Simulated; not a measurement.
# C₈H₁₆O₂: a spread of methods and bases, part 2 of 2

Gaussian basis; the settings change from run to run. Earlier steps stand in the parts before.

## 8. rPW86-PBE/def2-TZVP

Set apart from the defaults: charge +1, multiplicity 2, density fitting with def2-universal-jkfit, a grid of angular degree 23, D3(BJ) dispersion, relativity set to none.

Contents of in.yaml:

```yaml
crystal:
  periodic: [false, false, false]
  atoms:
    - {symbol: C, position_ang: [-3.030370, 0.786007, -2.964218]}
    - {symbol: C, position_ang: [-1.797415, 0.181953, -2.316119]}
    - {symbol: C, position_ang: [-2.076541, -0.362660, -0.924160]}
    - {symbol: C, position_ang: [-0.852164, -0.961703, -0.257748]}
    - {symbol: C, position_ang: [0.172845, 0.067098, 0.137535]}
    - {symbol: O, position_ang: [-0.042325, 1.241833, 0.279122]}
    - {symbol: O, position_ang: [1.368952, -0.501460, 0.341183]}
    - {symbol: C, position_ang: [2.419817, 0.362706, 0.792500]}
    - {symbol: C, position_ang: [2.398676, 0.538515, 2.295223]}
    - {symbol: C, position_ang: [2.566390, -0.764115, 3.057993]}
    - {symbol: H, position_ang: [-3.831798, 0.047093, -3.056175]}
    - {symbol: H, position_ang: [-2.812539, 1.165843, -3.964894]}
    - {symbol: H, position_ang: [-3.415872, 1.618562, -2.369448]}
    - {symbol: H, position_ang: [-1.009127, 0.938531, -2.253141]}
    - {symbol: H, position_ang: [-1.405923, -0.625224, -2.946962]}
    - {symbol: H, position_ang: [-2.468677, 0.439524, -0.291931]}
    - {symbol: H, position_ang: [-2.856126, -1.129603, -0.983460]}
    - {symbol: H, position_ang: [-0.368700, -1.710149, -0.891552]}
    - {symbol: H, position_ang: [-1.128436, -1.484433, 0.665409]}
    - {symbol: H, position_ang: [3.338246, -0.131517, 0.468885]}
    - {symbol: H, position_ang: [2.327796, 1.325069, 0.286731]}
    - {symbol: H, position_ang: [3.205941, 1.232795, 2.552553]}
    - {symbol: H, position_ang: [1.465306, 1.033936, 2.576533]}
    - {symbol: H, position_ang: [3.519068, -1.244120, 2.816474]}
    - {symbol: H, position_ang: [2.542914, -0.594433, 4.136330]}
    - {symbol: H, position_ang: [1.770044, -1.470028, 2.813336]}
basis:
  gaussian: {orbitals: def2-TZVP, fitting: {mean_field: def2-universal-jkfit}, final_grid: {core_spheres: 8, valence_spheres: 7, degree: 23}}
total_charge: 1
magnetization: {spin_polarized: true, initial_magnetization: 1}
hamiltonian: {xc: {name: rPW86-PBE}, dispersion: d3bj, pseudopotentials: {relativity: none}}
output: {forces: true}
```

Started as:

```console
> dft run in.yaml --threads 4 --pin off --events-out ev --progress --plain --max-ram 63488MiB --backend cuda --devices 0, --max-vram 37GiB
```

Log (excerpt; [...] marks lines left out):

```text
Functional definition: rPW86-PBE
  name "rPW86-PBE"
  cite "Murray, Lee & Langreth, J. Chem. Theory Comput. 5, 2754 (2009) doi:10.1021/ct900365q"
  cite "Perdew, Burke & Ernzerhof, Phys. Rev. Lett. 77, 3865 (1996) doi:10.1103/PhysRevLett.77.3865"
  parent pbe
[...]
1042 factors; integrals over basis functions are off by at most 8.7e-1 eV
[...]
mean field -12674.92627529 eV, -465.7949492435 hartree, gradient 6.0e-6 eV, S^2 0.751798; 10 other end points of the search recorded, 0 dependent functions left out
[...]
reference -12674.92644911 eV, -465.7949556310 hartree; 40, 39 occupied and 366, 367 virtual orbitals, 1042 factors
Total energy: -12675.53423049 eV, -465.8172911847 hartree
Atom 0 at    -3.030370     0.786007    -2.964218 Å, force     0.468227     0.411021    -0.039690 eV/Å
Atom 1 at    -1.797415     0.181953    -2.316119 Å, force    -1.078083    -0.616602    -0.149249 eV/Å
[...]
Atom 16 at    -2.856126    -1.129603    -0.983460 Å, force    -0.142400    -0.192865    -0.047023 eV/Å
Atom 17 at    -0.368700    -1.710149    -0.891552 Å, force     0.295294     0.028616    -0.077741 eV/Å
Atom 18 at    -1.128436    -1.484433     0.665409 Å, force     0.010727     0.058810     0.238267 eV/Å
Atom 19 at     3.338246    -0.131517     0.468885 Å, force     0.082873    -0.248438     0.054551 eV/Å
Atom 20 at     2.327796     1.325069     0.286731 Å, force    -0.029311     0.163431    -0.067568 eV/Å
Atom 21 at     3.205941     1.232795     2.552553 Å, force    -0.004897     0.141970     0.070283 eV/Å
Atom 22 at     1.465306     1.033936     2.576533 Å, force    -0.383425     0.291812    -0.032114 eV/Å
Atom 23 at     3.519068    -1.244120     2.816474 Å, force     0.231766    -0.106170     0.063082 eV/Å
Atom 24 at     2.542914    -0.594433     4.136330 Å, force     0.133176     0.045539     0.166479 eV/Å
Atom 25 at     1.770044    -1.470028     2.813336 Å, force    -0.054498    -0.144451    -0.027920 eV/Å
Dipole moment:     0.088280    -0.192764    -0.004183 e Å
```

Wall time 8 s (1 × H100 (card shared with other runs) with 4 threads of AMD EPYC 7R13, shared host).

Largest force 1.997 eV/Å, ⟨S²⟩ 0.752.

## 9. revPBE0/def2-SVPD

Options: D3(BJ) with three-body dispersion, the search for lower states set to full.

Edit in.yaml of step 8 so:

```diff
@@ -30,6 +30,5 @@
 basis:
-  gaussian: {orbitals: def2-TZVP, fitting: {mean_field: def2-universal-jkfit}, final_grid: {core_spheres: 8, valence_spheres: 7, degree: 23}}
-total_charge: 1
-magnetization: {spin_polarized: true, initial_magnetization: 1}
-hamiltonian: {xc: {name: rPW86-PBE}, dispersion: d3bj, pseudopotentials: {relativity: none}}
+  gaussian: {orbitals: def2-SVPD}
+hamiltonian: {xc: {name: revPBE0}, dispersion: d3bjatm}
+scf: {lower_state_search: full}
 output: {forces: true}
```

Same command.

Log (excerpt; [...] marks lines left out):

```text
Functional definition: revPBE0
  name "revPBE0"
  cite "Zhang & Yang, Phys. Rev. Lett. 80, 890 (1998) doi:10.1103/PhysRevLett.80.890"
  cite "Adamo & Barone, J. Chem. Phys. 110, 6158 (1999) doi:10.1063/1.478522"
  cite "Perdew, Burke & Ernzerhof, Phys. Rev. Lett. 77, 3865 (1996) doi:10.1103/PhysRevLett.77.3865"
[...]
2746 factors; their error is unknown
[...]
mean field -12638.22248730 eV, -464.4461099134 hartree, gradient 5.3e-5 eV, S^2 0.000000; 0 other end points of the search recorded, 0 dependent functions left out
[...]
reference -12638.22255416 eV, -464.4461123704 hartree; 40, 40 occupied and 294, 294 virtual orbitals, 2746 factors
Total energy: -12639.50605259 eV, -464.4932800678 hartree
Atom 0 at    -3.030370     0.786007    -2.964218 Å, force     0.052117    -0.007074    -0.005159 eV/Å
[...]
Atom 16 at    -2.856126    -1.129603    -0.983460 Å, force    -0.147222    -0.142337    -0.006556 eV/Å
Atom 17 at    -0.368700    -1.710149    -0.891552 Å, force     0.094910    -0.142441    -0.112626 eV/Å
Atom 18 at    -1.128436    -1.484433     0.665409 Å, force    -0.040331    -0.097958     0.166128 eV/Å
Atom 19 at     3.338246    -0.131517     0.468885 Å, force     0.179970    -0.078260    -0.062959 eV/Å
Atom 20 at     2.327796     1.325069     0.286731 Å, force    -0.011727     0.187128    -0.110143 eV/Å
Atom 21 at     3.205941     1.232795     2.552553 Å, force     0.148117     0.144233     0.047846 eV/Å
Atom 22 at     1.465306     1.033936     2.576533 Å, force    -0.177233     0.100442     0.056645 eV/Å
Atom 23 at     3.519068    -1.244120     2.816474 Å, force     0.200053    -0.099391    -0.057563 eV/Å
Atom 24 at     2.542914    -0.594433     4.136330 Å, force    -0.006870     0.040698     0.233740 eV/Å
Atom 25 at     1.770044    -1.470028     2.813336 Å, force    -0.172446    -0.143345    -0.058635 eV/Å
Dipole moment:     0.172247    -0.292301     0.052577 e Å
```

Run time: 2.1 s. Hardware: 1 × H100 (card shared with other runs) with 4 threads of AMD EPYC 7R13, shared host.

Largest force 0.437 eV/Å, dipole 1.65 D.

## 10. r2SCAN0/def2-SVPD

This run has charge -1, multiplicity 2, atoms shaken by 0.15 Å, D3(BJ) with three-body dispersion, relativity set to scalar.

Contents of in.yaml:

```yaml
crystal:
  periodic: [false, false, false]
  atoms:
    - {symbol: C, position_ang: [-3.256072, 1.016503, -2.777805]}
    - {symbol: C, position_ang: [-1.727584, 0.143128, -2.296581]}
    - {symbol: C, position_ang: [-2.049697, -0.153275, -1.006400]}
    - {symbol: C, position_ang: [-1.041780, -1.155103, 0.004439]}
    - {symbol: C, position_ang: [0.059331, -0.106921, 0.186203]}
    - {symbol: O, position_ang: [-0.201083, 1.226160, 0.122890]}
    - {symbol: O, position_ang: [1.304416, -0.586406, 0.730231]}
    - {symbol: C, position_ang: [2.263554, 0.345878, 0.822316]}
    - {symbol: C, position_ang: [2.453600, 0.389009, 1.986317]}
    - {symbol: C, position_ang: [2.569611, -0.889027, 3.017333]}
    - {symbol: H, position_ang: [-3.626246, -0.224430, -3.102562]}
    - {symbol: H, position_ang: [-2.767940, 1.126287, -4.095518]}
    - {symbol: H, position_ang: [-3.223338, 1.311371, -2.399016]}
    - {symbol: H, position_ang: [-0.915072, 0.750329, -2.276578]}
    - {symbol: H, position_ang: [-1.050037, -0.609894, -2.949073]}
    - {symbol: H, position_ang: [-2.546558, 0.385720, -0.208095]}
    - {symbol: H, position_ang: [-2.795471, -0.875825, -0.983212]}
    - {symbol: H, position_ang: [-0.666143, -1.828098, -0.861615]}
    - {symbol: H, position_ang: [-1.333616, -1.552404, 0.634161]}
    - {symbol: H, position_ang: [3.123080, -0.197182, 0.418835]}
    - {symbol: H, position_ang: [2.168274, 1.083740, -0.005256]}
    - {symbol: H, position_ang: [3.145006, 1.252988, 2.512975]}
    - {symbol: H, position_ang: [1.248713, 1.106140, 2.536507]}
    - {symbol: H, position_ang: [3.483784, -1.425883, 2.926061]}
    - {symbol: H, position_ang: [2.737307, -0.690307, 4.186807]}
    - {symbol: H, position_ang: [1.735085, -1.482493, 2.828823]}
basis:
  gaussian: {orbitals: def2-SVPD}
total_charge: -1
magnetization: {spin_polarized: true, initial_magnetization: 1}
hamiltonian: {xc: {name: r2SCAN0}, dispersion: d3bjatm, pseudopotentials: {relativity: scalar}}
output: {forces: true}
```

Same command.

Log (excerpt; [...] marks lines left out):

```text
Functional definition: r2SCAN0
  name "r2SCAN0"
  cite "Bursch, Neugebauer, Ehlert & Grimme, J. Chem. Phys. 156, 134105 (2022) doi:10.1063/5.0086040"
  cite "Furness, Kaplan, Ning, Perdew & Sun, J. Phys. Chem. Lett. 11, 8208 (2020) doi:10.1021/acs.jpclett.0c02405"
  cite "Furness, Kaplan, Ning, Perdew & Sun, J. Phys. Chem. Lett. 11, 9248 (2020) doi:10.1021/acs.jpclett.0c03077"
  parent r2scan
[...]
2746 factors; their error is unknown
[...]
mean field -12593.09132235 eV, -462.7875701923 hartree, gradient 2.5e-5 eV, S^2 0.759880; 3 other end points of the search recorded, 0 dependent functions left out
[...]
reference -12593.09134548 eV, -462.7875710426 hartree; 41, 40 occupied and 293, 294 virtual orbitals, 2746 factors
Total energy: -12593.30652763 eV, -462.7954788406 hartree
Relativity: scalar
[...]
Atom 16 at    -2.795471    -0.875825    -0.983212 Å, force    -2.363716    -2.148307    -0.892384 eV/Å
Atom 17 at    -0.666143    -1.828098    -0.861615 Å, force    -0.457570     0.088296     1.755614 eV/Å
Atom 18 at    -1.333616    -1.552404     0.634161 Å, force   -10.129882   -12.369719    19.933891 eV/Å
Atom 19 at     3.123080    -0.197182     0.418835 Å, force     1.279538    -0.484776    -0.804581 eV/Å
Atom 20 at     2.168274     1.083740    -0.005256 Å, force    -0.349623     0.823618     1.467616 eV/Å
Atom 21 at     3.145006     1.252988     2.512975 Å, force    -0.717972    -1.920024    -1.774900 eV/Å
Atom 22 at     1.248713     1.106140     2.536507 Å, force     2.840810    -2.043901    -1.235676 eV/Å
Atom 23 at     3.483784    -1.425883     2.926061 Å, force     1.045872    -0.896492    -1.203281 eV/Å
Atom 24 at     2.737307    -0.690307     4.186807 Å, force    -1.168855     0.592700    -2.458373 eV/Å
Atom 25 at     1.735085    -1.482493     2.828823 Å, force    -1.422612    -1.348312    -0.030618 eV/Å
Dipole moment:     0.104675    -0.699960    -0.196763 e Å
```

It took 5.5 s on 1 × H100 (card shared with other runs) with 4 threads of AMD EPYC 7R13, shared host.

Largest force 201.271 eV/Å, ⟨S²⟩ 0.760.

## 11. The runs in one table

```
              level  charge  multiplicity               geometry  functions  energy (eV)     time
B97M-V/ANO-RCC-VTZP       1             2                 shaken        524   -12652.335  2.3 min
    PBE/def2-mTZVPP       0             3                relaxed        280   -12634.605     13 s
      BLYP/def2-SVP       0             3                relaxed        220   -12632.372    9.5 s
   RPBE/aug-cc-pVDZ       0             3  relaxed, point charge        374   -12654.715    9.6 s
    BHLYP/def2-SVPD       0             1                relaxed        334   -12635.987    2.4 s
    RPBE/def2-mTZVP       0             1                 shaken        248   -12634.013    3.2 s
rPW86-PBE/def2-TZVP       1             2                relaxed        406   -12675.534      8 s
  revPBE0/def2-SVPD       0             1                relaxed        334   -12639.506    2.1 s
  r2SCAN0/def2-SVPD      -1             2                 shaken        334   -12593.307    5.5 s
```

## 12. Summary of results

The summary covers parts 1 to 2.

| quantity | value |
| --- | --- |
| runs | 9 |
| quickest | revPBE0/def2-SVPD, 2.1 s |
| slowest | B97M-V/ANO-RCC-VTZP, 2.3 min |
| spread of total energies, same state and geometry | 3.5 eV |

Run time spans a factor of 66, from revPBE0/def2-SVPD to B97M-V/ANO-RCC-VTZP. The jobs differ in tasks and options as well as level. Total energies at one charge and spin differ by 4 eV between levels, so only differences within one level mean anything. At the PBE0-D4/def2-TZVP geometry and in the same state, runs without warnings or point charges leave forces up to 0.44 eV/Å (revPBE0/def2-SVPD).
